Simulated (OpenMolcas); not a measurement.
# Rh⁵⁺ among point charges: CASSCF and CASPT2 levels and susceptibility

Aim: the splitting of the states of Rh⁵⁺ in the field of 2 point charges, its lowest levels with spin-orbit coupling and its magnetic susceptibility.

Method: state-averaged CASSCF and CASPT2, spin-orbit coupling by RASSI with atomic mean-field integrals. Code: OpenMolcas 26.06.

### 1 The system

- Species: Rh⁵⁺ (rhodium, Z = 45, 40 electrons)
- Basis: ANO-RCC-VDZP [6s5p3d1f], 43 functions
- Scalar Hamiltonian: DKH2, point nucleus
- Inactive shells: 1s 2s 2p 3s 3p 3d 4s 4p
- Active space: 4 electrons in 5 orbitals (4d)
- Some configurations of this space: 4d4
- Orbitals: optimised for each spin and parity, averaged over all roots

The outer shells:

4d4
```
4d [↑ ][↑ ][↑ ][↑ ][  ]
```

The ion sits among 2 point charges of -2 e arranged as a linear pair (D∞h), 1.88 Å from the ion.

The work runs as a chain of OpenMolcas steps in one folder; each step below is one input file. Labels, J, g values, rates, χT and fits are worked out afterwards by a script from the matrices that RASSI stores. The input lists half of the charges; inversion (Group=XYZ) makes the rest.

### 2 GATEWAY and SEWARD: basis and integrals

Input file a.inp:

```
&GATEWAY
Coord
1

Rh 0.0 0.0 0.0
Basis=ANO-RCC-VDZP
Group=XYZ
NoMove
AngMom=0.0 0.0 0.0
AMFI
XField
1 Angstrom 0
0.000000 0.000000 1.880000 -2.000000
&SEWARD
```

Started as:

```sh
$ OMP_NUM_THREADS=1 MOLCAS_MEM=1689 MOLCAS_PROJECT=a pymolcas a.inp > a.log
```

The program printed:

```text
Basis set label: RH.ANO-RCC...6S5P3D1F.

      Electronic valence basis set:
      ------------------
      Associated Effective Charge  45.000000 au
      Associated Actual Charge     45.000000 au
      Nuclear Model: Point charge

      Shell  nPrim  nBasis  Cartesian Spherical Contaminant
         s      21       6        X
         p      18       5        X
         d      13       3                 X
         f       6       1                 X
                  Relativistic Douglas-Kroll-Hess integrals:
                    - DKH order of Hamiltonian: 2
                    - DKH order of Properties : 0
                  Atomic mean-field integrals
```

### 3 Reference wave functions, quintets of even parity, 5 roots

Input file a.inp:

```
&RASSCF
FileOrb=start.orb
Symmetry=1
Spin=5
nActEl=4 0 0
Inactive=9 9
Ras2=5 0
CIRoot=5 5 1
SDav=5
CIMx=300
Iter=120 100
PrWF=0.3
OrbListing=Nothing
MaxOrb=0
>>> COPY $Project.JobIph JOB001
```

start.orb holds the contracted functions of the basis, ordered by shell, or the orbitals of the step before.

The program printed, cut to the lines that bear on the results:

```text
[...]
      Number of active orbitals                  5
[...]
      Spin quantum number                      2.0
[...]
      Active orbitals                            5   0
[...]
      Number of CSFs                             5
      Number of root(s) required                 5
[...]
      Convergence after  7 iterations
[...]
      Natural orbitals and occupation numbers for root  1
      sym 1:   1.000000   1.000000   0.000000   1.000000   1.000000
      Natural orbitals and occupation numbers for root  2
      sym 1:   1.000000   0.000000   1.000000   1.000000   1.000000
      Natural orbitals and occupation numbers for root  3
      sym 1:   1.000000   1.000000   1.000000   0.000000   1.000000
::    RASSCF root number  1 Total energy:  -4780.32512972
::    RASSCF root number  2 Total energy:  -4780.29121254
::    RASSCF root number  3 Total energy:  -4780.29121254
::    RASSCF root number  4 Total energy:  -4780.23571912
::    RASSCF root number  5 Total energy:  -4780.23571912
```

### 4 Reference wave functions, triplets of even parity, 45 roots

Input file a.inp:

```
&RASSCF
FileOrb=start.orb
Symmetry=1
Spin=3
nActEl=4 0 0
Inactive=9 9
Ras2=5 0
CIRoot=45 45 1
SDav=45
CIMx=300
Iter=120 100
PrWF=0.3
OrbListing=Nothing
MaxOrb=0
>>> COPY $Project.JobIph JOB002
```

Started as:

```sh
$ OMP_NUM_THREADS=1 MOLCAS_MEM=1689 MOLCAS_PROJECT=a pymolcas a.inp > a.log
```

The program printed, cut to the lines that bear on the results:

```text
[...]
      Number of active orbitals                  5
[...]
      Spin quantum number                      1.0
[...]
      Active orbitals                            5   0
[...]
      Number of CSFs                            45
      Number of root(s) required                45
[...]
      Convergence after  7 iterations
[...]
      Natural orbitals and occupation numbers for root  1
      sym 1:   1.266612   0.657320   0.657320   0.152135   1.266612
      Natural orbitals and occupation numbers for root  2
      sym 1:   1.266612   0.657320   0.657320   0.152135   1.266612
      Natural orbitals and occupation numbers for root  3
      sym 1:   0.992819   1.000000   1.000000   0.014362   0.992819
::    RASSCF root number  1 Total energy:  -4780.22768010
::    RASSCF root number  2 Total energy:  -4780.22768010
::    RASSCF root number  3 Total energy:  -4780.22133615
[...]
::    RASSCF root number 27 Total energy:  -4780.12638105
::    RASSCF root number 28 Total energy:  -4780.12638105
::    RASSCF root number 29 Total energy:  -4780.12290716
::    RASSCF root number 30 Total energy:  -4780.12290716
```

### 5 Reference wave functions, singlets of even parity, 50 roots

Input file a.inp:

```
&RASSCF
FileOrb=start.orb
Symmetry=1
Spin=1
nActEl=4 0 0
Inactive=9 9
Ras2=5 0
CIRoot=50 50 1
SDav=50
CIMx=300
Iter=120 100
PrWF=0.3
OrbListing=Nothing
MaxOrb=0
>>> COPY $Project.JobIph JOB003
```

The program printed, cut to the lines that bear on the results:

```text
[...]
      Number of active orbitals                  5
[...]
      Spin quantum number                      0.0
[...]
      Active orbitals                            5   0
[...]
      Number of CSFs                            50
      Number of root(s) required                50
[...]
      Convergence after  6 iterations
[...]
      Natural orbitals and occupation numbers for root  1
      sym 1:   1.000000   1.000000   0.000000   1.000000   1.000000
      Natural orbitals and occupation numbers for root  2
      sym 1:   1.000000   1.000000  -0.000000   1.000000   1.000000
      Natural orbitals and occupation numbers for root  3
      sym 1:   0.646956   0.646956   0.153231   1.276429   1.276429
::    RASSCF root number  1 Total energy:  -4780.18070935
::    RASSCF root number  2 Total energy:  -4780.18070935
::    RASSCF root number  3 Total energy:  -4780.17309048
[...]
::    RASSCF root number 27 Total energy:  -4780.09873038
::    RASSCF root number 28 Total energy:  -4780.08533418
::    RASSCF root number 29 Total energy:  -4780.08533418
::    RASSCF root number 30 Total energy:  -4780.05065415
```

### 6 State interaction with spin-orbit coupling

Input file a.inp:

```
&RASSI
NrOfJobIphs=3 5 45 50
1 2 3 4 5
1 2 3 4 5 6 7 8 9 10 11 12 13 14 15 16 17 18 19 20 21 22 23 24 25 26 27
28 29 30 31 32 33 34 35 36 37 38 39 40 41 42 43 44 45
1 2 3 4 5 6 7 8 9 10 11 12 13 14 15 16 17 18 19 20 21 22 23 24 25 26 27
28 29 30 31 32 33 34 35 36 37 38 39 40 41 42 43 44 45 46 47 48 49 50
IphNames
JOB001
JOB002
JOB003
EJob
SpinOrbit
DIPRint=1.0
SOCoupling=1000.0
Subsets=2
Property=9
'ANGMOM' 1 'ANGMOM' 2 'ANGMOM' 3 'MLTPL  1' 1 'MLTPL  1' 2 'MLTPL  1' 3
'AMFI' 1 'AMFI' 2 'AMFI' 3
SOProperty=3
'ANGMOM' 1 'ANGMOM' 2 'ANGMOM' 3
```

The program printed:

```text
SPIN-FREE ENERGIES:
  (Shifted by EMIN (a.u.) =      -4780.3251297167)

 SF State       Relative EMIN(au)   Rel lowest level(eV)    D:o, cm**(-1)      L_eff

     1             0.0000000000        0.0000000000              0.0000         2.0
     2             0.0339171789        0.9229334557           7443.9603         2.0
     3             0.0339171789        0.9229334557           7443.9603         2.0
     4             0.0894105926        2.4329861706          19623.3569         2.0
     5             0.0894105926        2.4329861706          19623.3569         2.0
     6             0.0974496194        2.6517392338          21387.7193         4.4
     7             0.0974496194        2.6517392338          21387.7193         4.4
     8             0.1037935697        2.8243669152          22780.0554         4.7
     9             0.1037935697        2.8243669152          22780.0554         4.7
    10             0.1085504925        2.9538093795          23824.0793         3.2
    11             0.1085504925        2.9538093795          23824.0793         3.2
    12             0.1143891145        3.1126863780          25105.5087         4.0
    13             0.1143891145        3.1126863780          25105.5087         4.0
    14             0.1214022010        3.3035221833          26644.7033         2.3
    15             0.1219622204        3.3187610855          26767.6134         3.6
    16             0.1219622204        3.3187610855          26767.6134         3.6
    17             0.1295744817        3.5259012701          28438.3116         5.0
    18             0.1295744817        3.5259012701          28438.3116         5.0
    19             0.1310681287        3.5665454749          28766.1292         3.6
    20             0.1408382055        3.8324028084          30910.4132         3.8
    21             0.1408382055        3.8324028084          30910.4132         3.8
    51             0.1444203668        3.9298783824          31696.6068         6.0
    52             0.1444203668        3.9298783824          31696.6068         6.0
    22             0.1509024138        4.1062638675          33119.2516         4.8
    53             0.1520392416        4.1371985273          33368.7565         4.6
    24             0.1534546369        4.1757133960          33679.3999         3.2
    23             0.1534546369        4.1757133960          33679.3999         3.2
    26             0.1539378333        4.1888618388          33785.4492         2.2
    25             0.1539378333        4.1888618388          33785.4492         2.2
    54             0.1586347761        4.3166721655          34816.3090         4.7
    55             0.1586347761        4.3166721655          34816.3090         4.7
    56             0.1656380760        4.5072416640          36353.3557         3.7
    57             0.1656380760        4.5072416640          36353.3557         3.7
    58             0.1710264099        4.6538656970          37535.9583         4.4
    59             0.1710264099        4.6538656970          37535.9583         4.4
    28             0.1722631127        4.6875180964          37807.3832         3.9
    27             0.1722631127        4.6875180964          37807.3832         3.9
    60             0.1784311075        4.8553577835          39161.1015         6.0
    61             0.1784311075        4.8553577835          39161.1015         6.0
    62             0.1824222241        4.9639616000          40037.0504         2.0
Eigenvalues of complex Hamiltonian:
   -----------------------------------
  (Shifted by EMIN (a.u.) =      -4780.3251297167)

 SO State       Relative EMIN(au)   Rel lowest level(eV)    D:o, cm**(-1)     J-value

     1            -0.0043904661        0.0000000000              0.0000         2.3
     2            -0.0037509017        0.0174034337            140.3682         2.3
     3            -0.0037509017        0.0174034337            140.3682         2.3
     4            -0.0020437146        0.0638583618            515.0524         2.1
     5            -0.0020437146        0.0638583618            515.0524         2.1
     6             0.0291815997        0.9135424505           7368.2168         2.4
     7             0.0291815997        0.9135424505           7368.2168         2.4
     8             0.0300308956        0.9366529674           7554.6157         2.6
     9             0.0313923804        0.9737008559           7853.4270         3.2
    10             0.0325287732        1.0046236789           8102.8364         3.1
    11             0.0325287732        1.0046236789           8102.8364         3.1
    12             0.0340417486        1.0457938391           8434.8962         2.8
    13             0.0340417486        1.0457938391           8434.8962         2.8
    14             0.0353929472        1.0825618246           8731.4500         2.1
    15             0.0353929472        1.0825618246           8731.4500         2.1
    16             0.0787216161        2.2615949705          18240.9936         1.8
    17             0.0789867763        2.2688103454          18299.1895         1.8
    18             0.0839536811        2.4039667123          19389.2991         2.4
    19             0.0839536811        2.4039667123          19389.2991         2.4
    20             0.0876531992        2.5046357264          20201.2495         2.6
    21             0.0876531992        2.5046357264          20201.2495         2.6
    22             0.0877963489        2.5085310296          20232.6672         2.5
    23             0.0877963489        2.5085310296          20232.6672         2.5
    24             0.0914909197        2.6090654227          21043.5318         2.8
    25             0.0914909197        2.6090654227          21043.5318         2.8
    26             0.0915753562        2.6113630572          21062.0635         2.3
    27             0.0915753562        2.6113630572          21062.0635         2.3
    28             0.0927224833        2.6425779744          21313.8288         2.7
    29             0.0927224833        2.6425779743          21313.8288         2.7
    30             0.0934405250        2.6621168857          21471.4207         1.7
    31             0.0934405250        2.6621168857          21471.4207         1.7
    32             0.0984122131        2.7974034096          22562.5801         3.5
    33             0.0984122131        2.7974034096          22562.5801         3.5
    34             0.1019044822        2.8924328937          23329.0446         2.7
    35             0.1019044822        2.8924328937          23329.0446         2.7
    36             0.1024303795        2.9067432876          23444.4657         2.6
    37             0.1024303795        2.9067432876          23444.4657         2.6
    38             0.1032165592        2.9281363276          23617.0122         3.4
    39             0.1032165592        2.9281363275          23617.0122         3.4
    40             0.1039196994        2.9472697473          23771.3336         3.4
    41             0.1039196994        2.9472697473          23771.3336         3.4
Weights of the five most important spin-orbit-free states for each spin-orbit state.

 SO State  Total energy (au)           Spin-free states, spin, and weights
 -------------------------------------------------------------------------------------------------------
    1        -0.004390       1 2.0  0.9190    2 2.0  0.0314    3 2.0  0.0314   14 1.0  0.0132   26 1.0  0.0014
    2        -0.003751       1 2.0  0.9333    3 2.0  0.0393    2 2.0  0.0127   14 1.0  0.0096   25 1.0  0.0026
    3        -0.003751       1 2.0  0.9333    2 2.0  0.0393    3 2.0  0.0127   14 1.0  0.0096   26 1.0  0.0026
    4        -0.002044       1 2.0  0.9724    3 2.0  0.0085    2 2.0  0.0085   11 1.0  0.0027   10 1.0  0.0027
    5        -0.002044       1 2.0  0.9724    3 2.0  0.0085    2 2.0  0.0085   11 1.0  0.0027   10 1.0  0.0027
    6         0.029182       2 2.0  0.4876    3 2.0  0.4875    1 2.0  0.0157   29 1.0  0.0050   19 1.0  0.0019
    7         0.029182       3 2.0  0.4876    2 2.0  0.4875    1 2.0  0.0157   29 1.0  0.0050   19 1.0  0.0019
    8         0.030031       2 2.0  0.4892    3 2.0  0.4892    5 2.0  0.0042    4 2.0  0.0042   20 1.0  0.0026
    9         0.031392       2 2.0  0.4530    3 2.0  0.4530    1 2.0  0.0651   29 1.0  0.0067    5 2.0  0.0042
   10         0.032529       3 2.0  0.9235    1 2.0  0.0366    2 2.0  0.0121   21 1.0  0.0048    5 2.0  0.0045
   11         0.032529       2 2.0  0.9235    1 2.0  0.0366    3 2.0  0.0121   20 1.0  0.0048    5 2.0  0.0045
   12         0.034042       3 2.0  0.4779    2 2.0  0.4779    1 2.0  0.0162    5 2.0  0.0072   16 1.0  0.0070
```

These steps: 20 s of run time, 1 thread of Arm Neoverse V2, shared host.

Spin-free states, with their symmetry labels:

| state | degeneracy | E (cm-1) | free-ion L (%) |
| --- | --- | --- | --- |
| 5Sigma | 1 | 0 | D (100) |
| 5Pi | 2 | 7444 | D (100) |
| 5Delta | 2 | 19623 | D (100) |
| 3Phi | 2 | 21388 | H (54) |
| 3Gamma | 2 | 22780 | H (71) |
| 3Pi | 2 | 23824 | G (34) |
| 3Delta | 2 | 25106 | G (42) |
| 3Sigma | 1 | 26645 | F (53) |
| 3Delta | 2 | 26768 | F (52) |
| 3H | 2 | 28438 | H (100) |
| 3Sigma | 1 | 28766 | G (73) |
| 3Pi | 2 | 30910 | H (42) |
| 1I | 2 | 31697 | I (100) |
| 3Sigma | 1 | 33119 | H (89) |
| 1Sigma | 1 | 33369 | G (63) |
| 3Phi | 2 | 33679 | F (81) |
| 3Pi | 2 | 33785 | P (68) |
| 1Pi | 2 | 34816 | G (64) |
| 1Phi | 2 | 36353 | F (54) |
| 1Delta | 2 | 37536 | G (70) |
| 3Pi | 2 | 37807 | F (39) |
| 1H | 2 | 39161 | I (100) |
| 1Sigma | 1 | 40037 | S (47) |
| 3Sigma | 1 | 40537 | P (53) |

With spin-orbit coupling:

| E (cm-1) | Degeneracy | 2S+1 | g |
| --- | --- | --- | --- |
| 0.0 | 1 | 5 |  |
| 140.4 | 2 | 5 | 0.00 0.00 3.99 |
| 515.1 | 2 | 5 | 0.00 0.00 7.95 |
| 7368 | 2 | 5 | 0.00 0.00 5.82 |
| 7555 | 1 | 5 |  |
| 7853 | 1 | 5 |  |
| 8103 | 2 | 5 | 0.00 0.00 2.15 |
| 8435 | 2 | 5 | 0.00 0.00 6.00 |
| 8731 | 2 | 5 | 0.00 0.00 9.94 |
| 18241 | 1 | 5 |  |
| 18299 | 1 | 5 |  |
| 19389 | 2 | 5 | 0.00 0.00 0.06 |
| 20201 | 2 | 3 | 0.00 0.00 6.22 |
| 20233 | 2 | 5 | 0.00 0.00 3.98 |
| 21044 | 2 | 3 | 0.00 0.00 9.62 |
| 21062 | 2 | 5 | 0.00 0.00 7.68 |
| 21314 | 2 | 3 | 0.00 0.00 4.34 |
| 21471 | 2 | 5 | 0.00 0.00 11.56 |
| 22563 | 2 | 3 | 0.00 0.00 3.68 |
| 23329 | 2 | 3 | 0.00 0.00 11.90 |
| 23444 | 2 | 3 | 0.00 0.00 2.03 |
| 23617 | 2 | 3 | 0.00 0.00 8.60 |
| 23771 | 2 | 3 | 0.00 0.00 4.86 |
| 24362 | 1 | 3 |  |

The table of states holds 24 of 58 computed; the rest, higher up, is left out. Principal g values are given for doublets only; a zero marks a field direction without first-order Zeeman splitting.

Powder χT (cm³ K/mol): 0.04 at 2 K, 0.10 at 5 K, 0.20 at 10 K, 0.40 at 20 K, 0.98 at 50 K, 1.54 at 100 K, 1.78 at 150 K, 1.91 at 200 K, 1.99 at 250 K, 2.05 at 300 K.

Orbitals of the lowest block (energies include the constant potential of the surroundings):

| shell | space | energy (hartree) | mean occupation | ⟨r²⟩ (bohr²) |
| --- | --- | --- | --- | --- |
| 1s | inactive | -859.0344 | 2.000 | 0.00140 |
| 2s | inactive | -128.9425 | 2.000 | 0.0236 |
| 2p | inactive | -115.5502 | 6.000 | 0.0187 |
| 3s | inactive | -25.6350 | 2.000 | 0.172 |
| 3p | inactive | -21.1048 | 6.000 | 0.175 |
| 3d | inactive | -13.8373 | 10.000 | 0.162 |
| 4s | inactive | -5.1644 | 2.000 | 1.08 |
| 4p | inactive | -3.7320 | 6.000 | 1.24 |
| 4d | RAS2 |  | 4.000 | 1.84 |

(Continued in part 2 of 2.)
